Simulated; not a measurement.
# Mg3Ti: trial inputs, part 2 of 2

The task: vary one input for Mg3Ti at random, run each variation, and where one fails, undo its changes one group at a time.

DFT PBE, scalar-relativistic, plane waves, PAW for the reference; the trials change it, as their inputs show. Earlier steps stand in the parts before.

These settings were drawn at random to show what each does; none of the numbers is a converged property of the crystal.

The input of step 2, to which the differences refer:

```yaml
crystal:
  lattice:
    - [3.067404, 0.0, 0.0]
    - [0.0, 5.049574, 0.0]
    - [0.0, 0.0, 5.474637]
  atoms:
    - { symbol: Mg, position: [0.0, 0.0, 0.663745] }
    - { symbol: Mg, position: [0.0, 0.5, 0.323003] }
    - { symbol: Mg, position: [0.5, 0.5, 0.845957] }
    - { symbol: Ti, position: [0.5, 0.0, 0.167295], spin: 1.0 }
basis:
  ecutwfc: 420
kpoints:
  mp_grid: { grid: [6, 4, 4] }
hamiltonian:
  xc: pbe
scf:
  occupations: { method: gaussian, width: 0.1 }
  lower_state_search: "off"
output:
  forces: true
  stress: true
  eigenvalues: true
  populations: true
magnetization:
  spin_polarized: true
```

**6. Trial 3, with the band count set back**

File input.yaml:

```yaml
crystal:
  lattice:
    - [3.067404, 0.0, 0.0]
    - [0.0, 5.049574, 0.0]
    - [0.0, 0.0, 5.474637]
  atoms:
    - { symbol: Mg, position: [0.0, 0.0, 0.663745] }
    - { symbol: Mg, position: [0.0, 0.5, 0.323003] }
    - { symbol: Mg, position: [0.5, 0.5, 0.845957] }
    - { symbol: Ti, position: [0.5, 0.0, 0.167295], spin: 1.25 }
basis:
  ecutwfc: 620
kpoints:
  mp_grid: { kspacing: 0.67 }
hamiltonian:
  xc: pbe
scf:
  occupations: { method: gaussian, width: 0.1 }
  lower_state_search: "off"
  max_iter: 77
output:
  forces: true
  stress: true
  eigenvalues: true
  populations: true
magnetization:
  spin_polarized: true
```

On the command line:

```bash
> dft run input.yaml --threads 1 --pin off --max-ram 1331MiB --backend cpu --events-out ev --progress --plain --runs-dir out
```

Standard output:

```text
Warning: RAYON_NUM_THREADS=1 ignored (pool sized by the plan → 1); use --threads N
Engine: dft, x86_64-unknown-linux-gnu
Pseudopotentials: kind: paw
Pseudopotential: Mg, paw, valence charge 10, recommended cutoff 420 eV (normal), Mg.paw
Pseudopotential: Ti, paw, valence charge 12, recommended cutoff 420 eV (normal), Ti.paw
Functional definition: PBE
  parameter kappa = 0.804
  parameter beta = 0.06672455060314922
  exchange = pbe_x(kappa = kappa, mu = beta*pi^2/3)
  correlation = pbe_c(beta = beta)
Crystal: 4 atoms, lattice volume = 84.797 Å³
Basis set: ecut = 620 eV, 2971 PW (Γ), exchange–correlation on 50×90×90 points (8 copies of the dense FFT grid, shifted against one another)
Bands: 26, of which v1, the nominal top of the filled ones, is band 21 counted from 1 (20 counted from 0)
Symmetry: 4 space group operations
Space group: Pmm2 (ITA 25), of the structure as read, at distance tolerance 4.4e-5 Å
Magnetic group: BNS 25.57 (UNI 155), of the structure as read, at distance tolerance 4.4e-5 Å
k-points: 12 of 16
Non-local potential: Mg, projectors of the file, l = 0: 3, l = 1: 2, l = 2: 1
Non-local potential: Ti, projectors of the file, l = 0: 3, l = 1: 2, l = 2: 3, l = 3: 1
PAW form: soft (Blöchl's): semilocal exchange-correlation on the pseudo side does not see the compensation charge
PAW one-centre angular grid: Mg, 110 points (default); XC on 64 Gauss nodes
PAW one-centre angular grid: Ti, 590 points (default); XC on 64 Gauss nodes
Initial density: superposition of atomic densities (chi_scale 0.1, normalization cell)
Starting moments: Σ|m| = 1.25 μB on 1 of 4 sites
Initial wavefunctions: pseudopotential atomic-orbital guess
Functional: x = pbe(κ = 0.804, μ = 0.2195149727645171), c = pbe(β = 0.06672455060314922)
SCF iter   1: F=—  HF=-8270.616249 eV  |F-HF|=—  |Δ(HF+E_count)|=         —  Δρ=2.54e-2 (↑1.64e-2 ↓2.54e-2)  dr2=4.04e0  dr2_m=1.52e-1  M=1.128 μB ∫|m|=1.197 μB  β_m=0.30  ethr=3.10e-3  ⟨swp⟩=5.0  Hψ=2299  notcnv=0
preconditioner: auto → Kerker (q_TF=auto, 2.427 Å⁻¹)  [metal: Δε(μ)=0.011 eV  Ē_g=3.498 eV  σ=0.100 eV  W_gap=0.06  n_scr=20 (ndim 8)  ℏωp=12.8 eV  f_vac=0.000  D(μ)=7.95/eV (n_scr^D=92)]
spin=Collinear: Kerker preconditioning applied to the charge; magnetization (m = ρ↑ − ρ↓) channel mixes plain (no charge-response kernel on spin).
SCF iter   2: F=—  HF=-8270.416845 eV  |F-HF|=—  |Δ(HF+E_count)|=   1.99e-1  Δρ=2.54e-2 (↑2.54e-2 ↓1.41e-2)  dr2=8.56e-1  dr2_m=2.37e-1  M=0.785 μB ∫|m|=0.878 μB  β_m=0.30  ethr=3.10e-3  ⟨swp⟩=2.1  Hψ=910  notcnv=0  defer=6
SCF iter   3: F=—  HF=-8270.340526 eV  |F-HF|=—  |Δ(HF+E_count)|=   7.63e-2  Δρ=1.39e-2 (↑1.39e-2 ↓1.23e-2)  dr2=5.74e-1  dr2_m=9.84e-2  M=0.827 μB ∫|m|=0.923 μB  β_m=0.30  ethr=2.04e-3  ⟨swp⟩=2.0  Hψ=739  notcnv=0  defer=6
SCF iter   4: F=—  HF=-8270.231511 eV  |F-HF|=—  |Δ(HF+E_count)|=   1.09e-1  Δρ=9.57e-3 (↑4.39e-3 ↓9.57e-3)  dr2=8.29e-2  dr2_m=3.22e-2  M=0.917 μB ∫|m|=1.007 μB  β_m=0.30  ethr=1.37e-3  ⟨swp⟩=2.1  Hψ=900  notcnv=0  defer=7
SCF iter   5: F=—  HF=-8270.238062 eV  |F-HF|=—  |Δ(HF+E_count)|=   6.55e-3  Δρ=1.08e-2 (↑1.08e-2 ↓5.19e-3)  dr2=9.93e-2  dr2_m=4.66e-2  M=0.741 μB ∫|m|=0.889 μB  β_m=0.30  ethr=1.97e-4  ⟨swp⟩=2.2  Hψ=1016  notcnv=0  defer=7
SCF iter   6: F=—  HF=-8270.237660 eV  |F-HF|=—  |Δ(HF+E_count)|=   4.01e-4  Δρ=6.34e-3 (↑6.34e-3 ↓4.54e-3)  dr2=1.44e-2  dr2_m=2.23e-2  M=0.757 μB ∫|m|=0.891 μB  β_m=1.00  ethr=1.97e-4  ⟨swp⟩=2.0  Hψ=776  notcnv=0  defer=7
SCF iter   7: F=—  HF=-8270.242472 eV  |F-HF|=—  |Δ(HF+E_count)|=   4.81e-3  Δρ=1.12e-3 (↑1.12e-3 ↓9.94e-4)  dr2=2.96e-3  dr2_m=4.12e-4  M=0.771 μB ∫|m|=0.895 μB  β_m=1.00  ethr=3.44e-5  ⟨swp⟩=2.0  Hψ=821  notcnv=0  defer=7
SCF iter   8: F=—  HF=-8270.245051 eV  |F-HF|=—  |Δ(HF+E_count)|=   2.58e-3  Δρ=6.03e-4 (↑6.03e-4 ↓5.01e-4)  dr2=4.97e-4  dr2_m=1.46e-4  M=0.772 μB ∫|m|=0.891 μB  β_m=0.30  ethr=7.05e-6  ⟨swp⟩=2.0  Hψ=780  notcnv=0  defer=7
SCF iter   9: F=—  HF=-8270.246416 eV  |F-HF|=—  |Δ(HF+E_count)|=   1.37e-3  Δρ=7.26e-4 (↑7.26e-4 ↓4.69e-4)  dr2=1.54e-4  dr2_m=2.62e-4  M=0.758 μB ∫|m|=0.877 μB  β_m=0.30  ethr=1.18e-6  ⟨swp⟩=2.0  Hψ=827  notcnv=0  defer=7
SCF iter  10: F=—  HF=-8270.247218 eV  |F-HF|=—  |Δ(HF+E_count)|=   8.02e-4  Δρ=5.91e-4 (↑5.91e-4 ↓5.62e-4)  dr2=1.49e-5  dr2_m=2.54e-4  M=0.753 μB ∫|m|=0.870 μB  β_m=0.30  ethr=3.67e-7  ⟨swp⟩=1.9  Hψ=860  notcnv=0  defer=7
[... 20 lines left out ...]
spin-set hold released at iteration 29 (site moments' squared step at or under half its running peak, from the soft ceiling on): the magnetisation degrees of freedom join the quasi-Newton model from the next iteration; the mixer history was flushed
[... 5 lines left out ...]
SCF iter  35: F=—  HF=-8270.249354 eV  |F-HF|=—  |Δ(HF+E_count)|=   8.18e-5  Δρ=1.12e-4 (↑8.35e-5 ↓1.12e-4)  dr2=3.58e-6  dr2_m=6.92e-6  M=0.570 μB ∫|m|=0.651 μB  β_m=0.79  ethr=4.19e-9  ⟨swp⟩=3.0  Hψ=1265  notcnv=0  defer=7
SCF iter  36: F=—  HF=-8270.249421 eV  |F-HF|=—  |Δ(HF+E_count)|=   6.71e-5  Δρ=6.89e-5 (↑6.13e-5 ↓6.89e-5)  dr2=3.79e-6  dr2_m=2.77e-6  M=0.532 μB ∫|m|=0.606 μB  β_m=0.90  ethr=4.19e-9  ⟨swp⟩=3.0  Hψ=1220  notcnv=0  defer=7
SCF iter  37: F=—  HF=-8270.249445 eV  |F-HF|=—  |Δ(HF+E_count)|=   2.40e-5  Δρ=4.68e-5 (↑2.86e-5 ↓4.68e-5)  dr2=2.39e-6  dr2_m=8.45e-7  M=0.511 μB ∫|m|=0.582 μB  β_m=0.95  ethr=4.19e-9  ⟨swp⟩=3.0  Hψ=1180  notcnv=0  defer=6
SCF iter  38: F=—  HF=-8270.249454 eV  |F-HF|=—  |Δ(HF+E_count)|=   9.26e-6  Δρ=3.54e-5 (↑3.54e-5 ↓2.42e-5)  dr2=1.91e-6  dr2_m=3.15e-7  M=0.487 μB ∫|m|=0.554 μB  β_m=0.97  ethr=4.19e-9  ⟨swp⟩=3.0  Hψ=1226  notcnv=0  defer=6
SCF iter  39: F=—  HF=-8270.249455 eV  |F-HF|=—  |Δ(HF+E_count)|=   8.26e-7  Δρ=3.82e-5 (↑3.82e-5 ↓2.37e-5)  dr2=2.99e-6  dr2_m=2.08e-7  M=0.496 μB ∫|m|=0.564 μB  β_m=0.82  ethr=4.19e-9  ⟨swp⟩=2.2  Hψ=1077  notcnv=0  defer=6
SCF iter  40: F=—  HF=-8270.249455 eV  |F-HF|=—  |Δ(HF+E_count)|=   7.14e-8  Δρ=1.74e-5 (↑1.74e-5 ↓1.11e-5)  dr2=5.07e-7  dr2_m=5.63e-8  M=0.494 μB ∫|m|=0.562 μB  β_m=0.91  ethr=4.19e-9  ⟨swp⟩=2.0  Hψ=753  notcnv=0  defer=6
iter 41 did not close the SCF: its close was put off for a magnetic moment that had not settled (scf_convergence_deferred on its scf_iter line)
SCF iter  41: F=-8270.249455 eV  HF=-8270.249455 eV  |F-HF|=2.72e-9  |Δ(HF+E_count)|=   7.34e-8  Δρ=2.04e-6 (↑2.04e-6 ↓1.71e-6)  dr2=2.11e-9  dr2_m=2.24e-9  M=0.492 μB ∫|m|=0.559 μB  β_m=0.95  ethr=2.38e-10  ⟨swp⟩=4.5  Hψ=2528  notcnv=0
iter 42 did not close the SCF: its close was put off for a magnetic moment that had not settled (scf_convergence_deferred on its scf_iter line)
SCF iter  42: F=-8270.249455 eV  HF=-8270.249455 eV  |F-HF|=1.60e-9  |Δ(HF+E_count)|=   9.45e-9  Δρ=1.54e-6 (↑1.54e-6 ↓1.00e-6)  dr2=3.20e-9  dr2_m=8.45e-10  M=0.492 μB ∫|m|=0.559 μB  β_m=0.97  ethr=5.03e-12  ⟨swp⟩=2.0  Hψ=1891  notcnv=0
```

Wall time 45 s (1 thread of an x86-64 CPU, shared host).

The run hit its time limit, so its numbers aren't used.

The trial was not followed further.

**7. Trial 4**

File input.yaml:

```yaml
crystal:
  lattice:
    - [3.067404, 0.0, 0.0]
    - [0.0, 5.049574, 0.0]
    - [0.0, 0.0, 5.474637]
  atoms:
    - { symbol: Mg, position: [0.0, 0.0, 0.663745] }
    - { symbol: Mg, position: [0.0, 0.5, 0.323003] }
    - { symbol: Mg, position: [0.6630042864, 0.5, 0.845957] }
    - { symbol: Ti, position: [0.5, 0.0, 0.167295], spin: 1.25 }
total_charge: 0.1
basis:
  ecutwfc: high
kpoints:
  mp_grid: { grid: [2, 1, 1] }
hamiltonian:
  xc: pbe
  pseudopotentials: { kind: nc }
scf:
  occupations: { method: gaussian, width: 0.1 }
  lower_state_search: "off"
  convergence: { dr2_threshold: "1e-11 eV" }
  max_iter: 79
output:
  forces: true
  stress: true
  eigenvalues: true
  populations: true
magnetization:
  spin_polarized: true
```

On the command line:

```bash
> dft run input.yaml --threads 1 --pin off --max-ram 1331MiB --backend cpu --events-out ev --progress --plain --runs-dir out
```

Standard output:

```text
Error: YAML parse error: error: line 13 column 12: expected `<number> [<unit>]`, got `high`
  --> <input>:13:12
   |
11 | total_charge: 0.1
12 | basis:
13 |   ecutwfc: high
   |            ^ expected `<number> [<unit>]`, got `high`
14 | kpoints:
15 |   mp_grid: { grid: [2, 1, 1] }
   |
```

It took 0.02 s on 1 thread, shared host; peak memory 0.05 GiB.

The program refuses the input.

**8. Trial 4, with the wavefunction cutoff set back**

input.yaml, as its differences from that of step 7:

```diff
@@ -11,4 +11,3 @@
 total_charge: 0.1
-basis:
-  ecutwfc: high
+basis: {}
 kpoints:
```

On the command line:

```bash
> dft run input.yaml --threads 1 --pin off --max-ram 1331MiB --backend cpu --events-out ev --progress --plain --runs-dir out
```

Standard output, shortened:

```text
Warning: RAYON_NUM_THREADS=1 ignored (pool sized by the plan → 1); use --threads N
[...]
Pseudopotentials: kind: nc
Pseudopotential: Mg, nc, valence charge 10, recommended cutoff 1142.878222 eV (normal), Mg.nc.paw
Pseudopotential: Ti, nc, valence charge 12, recommended cutoff 1155 eV (normal), Ti.nc.paw
Functional definition: PBE
[...]
Crystal: 4 atoms, lattice volume = 84.797 Å³
Basis set: ecut = 1155 eV, 7581 PW (Γ), exchange–correlation on 72×120×128 points (8 copies of the dense FFT grid, shifted against one another)
Bands: 26, of which v1, the nominal top of the filled ones, is band 21 counted from 1 (20 counted from 0)
Symmetry: 2 space group operations
Space group: Pm (ITA 6), of the structure as read, at distance tolerance 4.4e-5 Å
Magnetic group: BNS 6.18 (UNI 25), of the structure as read, at distance tolerance 4.4e-5 Å
k-points: 2
[...]
Starting moments: Σ|m| = 1.25 μB on 1 of 4 sites
[...]
Free energy (F): -6466.718532 eV
[...]
E sigma→0 (E₀):  -6466.712772 eV
Entropy (-TS):   -0.011520 eV (-2.880 meV/atom)
Fermi energy:    6.951214 eV
[...]
--- Forces (eV/Å), atoms counted from 1 ---
  atom   1  Mg     0.34259333     0.00000000    -0.12963130
  atom   2  Mg     0.35052532     0.00000000     0.06348173
  atom   3  Mg    -0.46769935     0.00000000    -0.02835539
  atom   4  Ti    -0.22532079     0.00000000     0.09433861
[...]
--- Stress (GPa, compression-positive) ---
       -5.810364       0.000000      -0.698167
        0.000000       2.011699       0.000000
       -0.698167       0.000000       1.831593
  P = ⅓ Tr σ = -0.6557 GPa (-6.557 kbar)
--- Band table (eV) ---
[... band rows left out ...]
[...]
--- Löwdin populations: 4 sites ---
  site symbol       q [e]    m [muB]
     0     Mg      9.0758    -0.0099
     1     Mg      9.2211    -0.0102
     2     Mg      9.1722    -0.0336
     3     Ti     12.4314     0.8149
  spilling = 0.047721 (of n_electrons = 41.900000)
```

It took 9.7 s on 1 thread of an x86-64 CPU, shared host; peak memory 0.43 GiB.

The run converges in 16 SCF iterations on 2 irreducible k-points: pressure -0.66 GPa (with the neutralising background of the charged cell), largest force 0.469 eV/Å, no gap on the mesh, cell moment 0.89 μB.

**9. Summary of the trials**

What follows sums up all 2 parts.

```
trial                                                                                        keys drawn  first outcome                 set back  last run, energy against the reference (per atom)  its CPU time
    1            the wavefunction cutoff, the SCF limits, the k-points, the occupations, the functional      converged                     none                                                n/a           3 s
    2                                 the wavefunction cutoff, the k-points, the mixing, the potentials      converged                     none                                                n/a         1.9 s
    3                                             the band count, the wavefunction cutoff, the k-points        refused           the band count                                                n/a          45 s
    4  the structure, the charge, the wavefunction cutoff, the SCF limits, the k-points, the potentials        refused  the wavefunction cutoff                                                n/a         9.5 s
```

Of the 4 drawn inputs in this table 2 converged at once. Energies (at zero smearing) are compared only where functional, U, dispersion, potentials, charge, fields and number of atoms are the reference's. These settings were drawn at random to show what each does; none of the numbers is a converged property of the crystal.
